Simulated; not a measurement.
# interstitial C in CeN: molecular dynamics, part 2 of 3

Aim: see whether the interstitial stays in its void or moves on. The start is relaxed first. Runs: 110 steps of 1.5 fs under a Langevin thermostat at 900 K; 160 steps of 1 fs under a Nosé-Hoover thermostat at 1260 K. The host cell (Fm-3m) has 16 atoms; the extra atom is the last.

DFT PBE, plane waves, PAW, scalar-relativistic, no spin polarisation. Earlier steps stand in the parts before.

### Step 6. Frames and traces

The trajectory, every 5 steps (energies from step 0); msd is the mean square displacement from the start, the centre of mass held:

| time (fs) | T (K) | potential energy change (meV/atom) | msd C (Å²) | msd N (Å²) | msd Ce (Å²) |
| --- | --- | --- | --- | --- | --- |
| 0.0 | 847 | 0.0 | 0.000 | 0.000 | 0.000 |
| 7.5 | 638 | 20.1 | 0.007 | 0.013 | 0.000 |
| 15.0 | 369 | 58.4 | 0.027 | 0.036 | 0.001 |
| 22.5 | 379 | 74.8 | 0.058 | 0.047 | 0.002 |
| 30.0 | 645 | 62.9 | 0.066 | 0.039 | 0.005 |
| 37.5 | 841 | 53.2 | 0.058 | 0.027 | 0.008 |
| 45.0 | 995 | 49.9 | 0.031 | 0.021 | 0.013 |
| 52.5 | 807 | 61.9 | 0.015 | 0.030 | 0.018 |
| 60.0 | 862 | 72.9 | 0.011 | 0.050 | 0.024 |
| 67.5 | 1122 | 49.8 | 0.054 | 0.082 | 0.029 |
| 75.0 | 1195 | 39.7 | 0.275 | 0.125 | 0.034 |
| 82.5 | 1148 | 53.4 | 0.422 | 0.125 | 0.040 |
| 90.0 | 800 | 81.8 | 0.404 | 0.096 | 0.046 |
| 97.5 | 766 | 92.5 | 0.461 | 0.077 | 0.052 |
| 105.0 | 1204 | 38.2 | 0.628 | 0.063 | 0.057 |
| 112.5 | 1009 | 55.8 | 0.969 | 0.057 | 0.060 |
| 120.0 | 1091 | 13.9 | 0.959 | 0.053 | 0.061 |
| 127.5 | 763 | 43.7 | 0.965 | 0.062 | 0.058 |
| 135.0 | 1158 | 12.3 | 1.306 | 0.072 | 0.055 |
| 142.5 | 769 | 36.6 | 1.812 | 0.085 | 0.052 |
| 150.0 | 881 | 17.9 | 1.799 | 0.101 | 0.050 |
| 157.5 | 935 | 15.8 | 1.952 | 0.099 | 0.048 |
| 165.0 | 1440 | -39.2 | 2.473 | 0.076 | 0.048 |

time (fs), T (K) and a bar:
```
      0.0        847 #############
      7.5        638 ########
     15.0        369 
     21.0        386 
     28.5        595 ######
     36.0        811 ############
     43.5        961 #################
     49.5        942 ################
     57.0        791 ############
     64.5       1001 ##################
     72.0       1210 ########################
     79.5        749 ###########
     85.5       1073 ####################
     93.0        701 #########
    100.5        842 #############
    108.0       1256 #########################
    115.5       1039 ###################
    121.5       1026 ##################
    129.0        791 ############
    136.5       1203 #######################
    144.0        713 ##########
    150.0        881 ##############
    157.5        935 ################
    165.0       1440 ##############################
```

Pair distribution over the second half of the run:

| r (Å) | g Ce–N | g N–N |
| --- | --- | --- |
| 0.68 | 0.00 | 0.00 |
| 0.84 | 0.00 | 0.00 |
| 1.00 | 0.00 | 0.00 |
| 1.16 | 0.00 | 0.00 |
| 1.32 | 0.00 | 0.00 |
| 1.48 | 0.00 | 0.00 |
| 1.64 | 0.00 | 0.00 |
| 1.80 | 0.00 | 0.00 |
| 1.96 | 0.03 | 0.00 |
| 2.12 | 0.67 | 0.00 |
| 2.28 | 3.43 | 0.00 |
| 2.44 | 5.33 | 0.00 |
| 2.60 | 3.11 | 0.00 |
| 2.76 | 1.34 | 0.02 |

First peaks of g(r) (not always the tallest), and, where a minimum follows, the mean number of second-named atoms round a first-named one up to the next minimum:

| pair | peak (Å) | height | minimum (Å) | neighbours |
| --- | --- | --- | --- | --- |
| Ce–N | 2.36 | 5.4 | - | - |

### Step 7. Snapshots as a file

Extended XYZ, with forces in eV/Å:

```xyz
17
Lattice="0.000 5.011 5.011 5.011 0.000 5.011 5.011 5.011 0.000" Properties=species:S:1:pos:R:3:forces:R:3 pbc="T T T" time_fs=27.0 T=526 dE=1.1781
Ce    0.007    0.042    0.030   -0.151   -0.046    0.794
N     2.407    2.468    2.728    0.536    0.006   -1.259
Ce    2.486    2.472   -0.084    0.522   -0.007    0.223
N     5.232    4.604    2.461   -0.195    1.780    0.077
Ce    2.467   -0.013    2.472    0.545   -0.430    0.320
N     4.932    2.608    5.110    0.406   -0.421   -0.312
Ce    4.986    2.522    2.503    0.234   -1.079    0.054
N     7.496    5.136    4.963    0.028   -0.776    0.182
Ce    0.064    2.521    2.560   -0.427    0.850   -0.836
N     2.314    4.896    5.159    0.362    0.279   -0.139
Ce    2.449    4.940    2.478    0.784    0.861    0.703
N     5.166    7.883    5.295   -0.652   -1.203   -0.942
Ce    2.495    2.494    5.016   -0.083    0.595    1.223
N     5.120    5.063    7.790   -0.352   -0.264   -1.187
Ce    5.026    4.980    5.028    0.324   -0.653    1.107
N     7.408    7.549    7.399   -0.322    0.403    0.126
C     4.004    6.206    3.739   -1.559    0.107   -0.135
17
Lattice="0.000 5.011 5.011 5.011 0.000 5.011 5.011 5.011 0.000" Properties=species:S:1:pos:R:3:forces:R:3 pbc="T T T" time_fs=55.5 T=846 dE=1.1637
Ce   -0.043    0.022    0.101   -0.249   -0.224   -0.493
N     2.487    2.304    2.313    0.211    0.517    0.630
Ce    2.467    2.397   -0.178   -0.354    0.485    1.284
N     5.024    5.143    2.424    0.073   -0.673    0.413
Ce    2.459   -0.074    2.436    0.134    0.311    0.414
N     4.921    2.500    5.043    0.200   -0.012   -0.147
Ce    4.952    2.487    2.520   -0.350    0.100   -0.431
N     7.494    4.819    5.024    0.205    0.523   -0.293
Ce    0.136    2.610    2.636   -1.122   -0.975   -1.109
N     2.232    4.792    5.101    0.299   -0.192    0.209
Ce    2.368    4.865    2.416    0.914    1.008    1.209
N     5.212    7.654    5.070   -0.204    0.199    0.666
Ce    2.448    2.440    5.046    0.303    0.413    0.410
N     4.984    5.076    7.630   -0.246    0.028   -0.242
Ce    5.103    4.938    5.053   -0.847    0.002   -0.218
N     7.224    7.617    7.473    0.087    0.067   -0.790
C     3.807    6.172    3.816    0.944   -1.577   -1.512
17
Lattice="0.000 5.011 5.011 5.011 0.000 5.011 5.011 5.011 0.000" Properties=species:S:1:pos:R:3:forces:R:3 pbc="T T T" time_fs=82.5 T=1148 dE=0.9075
Ce   -0.106    0.018    0.146    0.683   -0.166   -1.494
N     2.560    2.449    2.177   -0.793   -0.201    0.735
Ce    2.458    2.392   -0.226    0.746   -0.734    0.673
N     4.733    5.462    2.428    2.662   -2.326   -2.454
Ce    2.529   -0.105    2.413   -0.946    1.479    0.123
N     5.000    2.315    4.827    0.299    0.961    0.757
Ce    4.872    2.477    2.502   -0.544   -0.112   -0.227
N     7.644    4.848    4.869   -0.887   -0.046    0.182
Ce    0.111    2.679    2.708   -0.218   -0.022   -1.292
N     2.221    4.664    5.042    0.268    0.763    0.376
Ce    2.399    4.830    2.385   -3.106   -0.259   -0.802
N     5.144    7.616    5.147   -0.910   -0.377   -0.208
Ce    2.365    2.389    5.154    1.142    0.207   -1.458
N     4.722    5.115    7.404    1.288   -0.208    0.653
Ce    5.131    4.896    5.083   -0.325   -0.186    0.237
N     7.144    7.684    7.339    0.978   -0.781    1.045
C     3.942    5.695    3.423   -0.337    2.009    3.154
17
Lattice="0.000 5.011 5.011 5.011 0.000 5.011 5.011 5.011 0.000" Properties=species:S:1:pos:R:3:forces:R:3 pbc="T T T" time_fs=109.5 T=1228 dE=0.3750
Ce   -0.153    0.055    0.125    0.615    0.071   -1.027
N     2.496    2.598    2.364   -0.045   -1.488    0.422
Ce    2.464    2.369   -0.233    0.810   -1.108    1.085
N     5.046    5.134    2.490    1.933   -1.327   -1.860
Ce    2.606   -0.067    2.429   -1.701    0.482   -0.131
N     5.158    2.392    4.853   -0.573    0.211    0.591
Ce    4.877    2.445    2.462   -0.116    0.681    0.756
N     7.405    4.872    4.750    1.066   -0.002    0.963
Ce    0.058    2.747    2.731   -0.470   -2.334   -1.587
N     2.211    4.812    5.182   -0.262    0.066   -0.212
Ce    2.313    4.789    2.386   -0.047    1.510    0.517
N     4.940    7.541    5.124    0.453    0.397    0.141
Ce    2.267    2.376    5.163    1.591    0.898   -0.904
N     4.873    5.093    7.434    0.292    0.205    1.199
Ce    5.193    4.867    5.132   -1.633   -0.135   -0.368
N     7.312    7.429    7.525   -0.138    0.846   -0.823
C     4.174    5.558    3.319   -1.776    1.027    1.238
17
Lattice="0.000 5.011 5.011 5.011 0.000 5.011 5.011 5.011 0.000" Properties=species:S:1:pos:R:3:forces:R:3 pbc="T T T" time_fs=138.0 T=1096 dE=0.0097
Ce   -0.133    0.067    0.074   -0.374    0.357    1.350
N     2.523    2.273    2.618   -0.117    1.044   -0.630
Ce    2.488    2.273   -0.163    0.443    0.597    0.307
N     5.427    4.813    2.587   -0.836    0.753   -0.011
Ce    2.579   -0.016    2.400    0.861   -0.480    0.669
N     5.199    2.453    4.971   -0.499    0.326    0.066
Ce    4.963    2.466    2.441   -0.629    0.021    1.190
N     7.494    4.836    4.921   -0.173    0.014    0.311
Ce   -0.020    2.728    2.677    0.357   -1.706   -1.910
N     2.125    4.969    5.131    0.916   -0.360   -0.644
Ce    2.273    4.820    2.408    0.215    0.178    0.529
N     4.867    7.663    5.045    0.178   -0.369    0.397
Ce    2.184    2.382    5.084    2.069    0.660   -1.092
N     5.014    5.138    7.861   -0.296    0.099   -1.291
Ce    5.188    4.848    5.113   -1.185    0.238   -0.424
N     7.447    7.578    7.258   -0.209   -0.363    1.290
C     4.361    5.533    2.945   -0.718   -1.009   -0.107
17
Lattice="0.000 5.011 5.011 5.011 0.000 5.011 5.011 5.011 0.000" Properties=species:S:1:pos:R:3:forces:R:3 pbc="T T T" time_fs=165.0 T=1440 dE=-0.6658
Ce   -0.111    0.060    0.094    0.274   -0.147    0.235
N     2.470    2.430    2.570   -0.049   -0.217   -0.474
Ce    2.558    2.197   -0.061    0.036    1.600   -0.059
N     5.487    4.865    2.553    3.728    0.532   -0.105
Ce    2.582   -0.004    2.353    1.680   -0.468    0.743
N     5.107    2.705    5.135   -0.267   -1.486   -0.363
Ce    5.013    2.511    2.523   -0.586    0.058    0.514
N     7.701    4.908    5.136   -1.182   -0.176   -0.963
Ce   -0.086    2.652    2.571   -0.108   -1.742   -0.407
N     2.394    4.866    4.944   -0.145   -0.162    0.430
Ce    2.213    4.805    2.439   -0.764    0.529    0.433
N     4.947    7.568    5.115   -0.242   -0.030   -0.192
Ce    2.225    2.380    4.979    1.859    0.749    0.363
N     4.921    5.188    7.755   -0.182   -0.330   -0.456
Ce    5.163    4.863    5.064   -0.991    1.146   -0.480
N     7.414    7.624    7.421    0.041   -0.613    0.279
C     4.306    5.168    2.701   -3.102    0.755    0.501
```

Reading of run 1. Against a set 900 K the second half averages 988 K with a spread of 196 K (in equilibrium 17 atoms would scatter by about 178 K, over a far longer run). The atom that moves most swings out by 1.57 Å (the median distance to the nearest neighbour, bonds to H left out, is 2.35 Å), and none ends a neighbour distance from its start. The interstitial C17 strays up to 1.62 Å from where this run began and ends 1.62 Å from it (the host's drift taken out).

### Step 8. Run 2

160 steps of 1 fs under a Nosé-Hoover thermostat at 1260 K, starting from the last frame of an earlier run, with new velocities.

input.yaml

```yaml
crystal:
  lattice:
    - [0.0, 5.011, 5.011]
    - [5.011, 0.0, 5.011]
    - [5.011, 5.011, 0.0]
  atoms:
    - { symbol: Ce, position: [0.02644837, -0.0077747, -0.01439614] }
    - { symbol: "N", position: [0.25246655, 0.26041333, 0.23244109] }
    - { symbol: Ce, position: [-0.04221172, 0.02995345, 0.48056941] }
    - { symbol: "N", position: [0.19275458, 0.31675645, 0.77817582] }
    - { symbol: Ce, position: [-0.02322955, 0.49283295, 0.02249083] }
    - { symbol: "N", position: [0.27265931, 0.75203407, 0.26708338] }
    - { symbol: Ce, position: [0.0020433, 0.50141638, 0.4989727] }
    - { symbol: "N", position: [0.23381243, 0.79122283, 0.74555469] }
    - { symbol: Ce, position: [0.52972045, -0.01654467, -0.00055827] }
    - { symbol: "N", position: [0.74002941, 0.24666553, 0.23109012] }
    - { symbol: Ce, position: [0.50198256, -0.01532595, 0.4569514] }
    - { symbol: "N", position: [0.77190092, 0.24889302, 0.73831078] }
    - { symbol: Ce, position: [0.5122124, 0.48144004, -0.03733174] }
    - { symbol: "N", position: [0.80049586, 0.74707702, 0.23489964] }
    - { symbol: Ce, position: [0.47543831, 0.53520255, 0.49510762] }
    - { symbol: "N", position: [0.76135225, 0.71950287, 0.76011382] }
    - { symbol: C, position: [0.35557818, 0.18339017, 0.67584626] }
basis:
  ecutwfc: 420.0
kpoints:
  mp_grid: { grid: [2, 2, 2] }
hamiltonian:
  xc: pbe
scf:
  occupations: { method: fermi_dirac, width: 0.05 }
  lower_state_search: "off"
md:
  timestep: 1
  n_steps: 160
  ensemble: nvt_nose_hoover
  temperature: 1260.0
  initial_velocities: maxwell_boltzmann
  seed: 645872
  nose_hoover: { tau: 50.0, chain_length: 3 }
```

The run is started by

```
> dft run input.yaml --threads 1 --pin off --max-ram 3072MiB --backend cpu --events-out ev --progress --plain --runs-dir out
```

What it wrote (excerpt; [...] marks lines left out):

```text
Warning: md: disabling space-group detection — thermal motion breaks the input geometry's symmetry, so no spatial operation reduces the k-mesh or symmetrises the density; time reversal is kept, so that k and −k are solved as one point where they differ and the mesh holds both, and exact [...]
Warning: RAYON_NUM_THREADS=1 ignored (pool sized by the plan → 1); use --threads N
band count auto-derived: 140 (N_el = 140.0; filled up to band 70; 87 by the electrons, moments and atoms)
[...]
Pseudopotentials: kind: paw
Pseudopotential: Ce, paw, valence charge 12, recommended cutoff 420 eV (normal), Ce.paw
[...]
md step    20: t =    20.00 fs  T =   894.7 K  F+E_penalty+E_count = -55945.90708641 eV  E_kin = 1.850392 eV  conserved = -55944.09493853 eV  (8 SCF iters)
[...]
md step    30: t =    30.00 fs  T =  1052.3 K  F+E_penalty+E_count = -55946.15284246 eV  E_kin = 2.176403 eV  conserved = -55944.09594480 eV  (8 SCF iters)
[...]
md step    38: t =    38.00 fs  T =  1163.8 K  F+E_penalty+E_count = -55946.27736203 eV  E_kin = 2.407000 eV  conserved = -55944.09561241 eV  (3 SCF iters)
md step    39: t =    39.00 fs  T =  1189.5 K  F+E_penalty+E_count = -55946.31476854 eV  E_kin = 2.460074 eV  conserved = -55944.09597320 eV  (3 SCF iters)
```

### Step 9. More of the same log: dynamics from the last frame of the run before

Output, continued (excerpt; [...] marks lines left out):

```text
md step    40: t =    40.00 fs  T =  1212.4 K  F+E_penalty+E_count = -55946.34578326 eV  E_kin = 2.507350 eV  conserved = -55944.09637787 eV  (8 SCF iters)
[...]
md step    59: t =    59.00 fs  T =  1271.0 K  F+E_penalty+E_count = -55946.08815302 eV  E_kin = 2.628637 eV  conserved = -55944.09418173 eV  (3 SCF iters)
[...]
  atom   4  N     -1.09045711    -1.46054529    -1.53657161
  atom   5  Ce    -1.57398291     0.31797539     0.36842860
  atom   6  N     -0.46384200     0.62559659     0.63065559
  atom   7  Ce     0.49664225    -0.69305429    -0.09054596
  atom   8  N      1.00216171    -0.71288087     0.18465968
[...]
--- MD trajectory: 160 steps, t = 0.0 → 160.0 fs ---
  final state: T = 1520.5 K   F+E_penalty+E_count = -55945.04467924 eV   E_kin = 3.144534 eV
  conserved energy: peak-to-peak 4.849e-3 eV (2.852e-4 eV/atom) over 160.0 fs
```

It took 17 min on 1 thread of Intel Xeon Platinum 8488C (Sapphire Rapids), shared host; peak memory 0.87 GiB.

(Continued in part 3 of 3.)
